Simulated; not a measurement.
## MoPd: equation of state with PBE0

Crystal: MoPd.

```
Pd Mo
1.0
     2.79390    0.00000    0.00000
    -1.39695    2.41958    0.00000
     0.00000    0.00000    4.56637
Pd Mo
1 1
Direct
  0.33333 0.66667 0.00000
  0.66667 0.33333 0.50000
```

The cell comes from a database or a generator and needn't be the stable form of this composition.

```yaml
Program: an electronic-structure code
Task: equation of state
Functional: PBE0
Potentials_or_basis: built-in PAW
Cutoff: 420 eV
Density_cutoff: 1680 eV
k_mesh: 6 × 6 × 4
Occupations: fermi-dirac, width 0.05 eV
Spin: no spin polarisation
```

```json
{"Equilibrium volume": "14.82 Å³/atom", "Bulk modulus at fixed shape and positions": "247 GPa", "Pressure derivative of the bulk modulus": "6.3 (rough: it moves with the points fitted)"}
```

Energy against volume, from the lowest point:
| volume (Å³/atom) | energy (meV/atom) |
| --- | --- |
| 14.508 | 5.69 |
| 14.817 | 0.00 |
| 15.126 | 4.50 |
| 15.434 | 18.02 |
| 15.743 | 39.52 |
| 16.052 | 63.66 |
| 16.361 | 97.64 |


Caveat: the k mesh is coarse (spacing up to 0.43 Å⁻¹), so the values aren't converged, least of all with exact exchange; the fit is doubtful: noisy points or a state that changes with volume; the cell was scaled at fixed shape and fractional positions, which overstates the stiffness of a crystal with free parameters, most of all of layers and chains; the PAW data sets were made with another functional, which shifts forces and pressure a little.

Run time: a run of the PBE0 equation of state behind this (2 atoms in its input) needed 5.6 min on 2 threads of Intel Xeon at 2.5 GHz (Skylake/Cascade Lake). The host was shared, and the program was a development build.
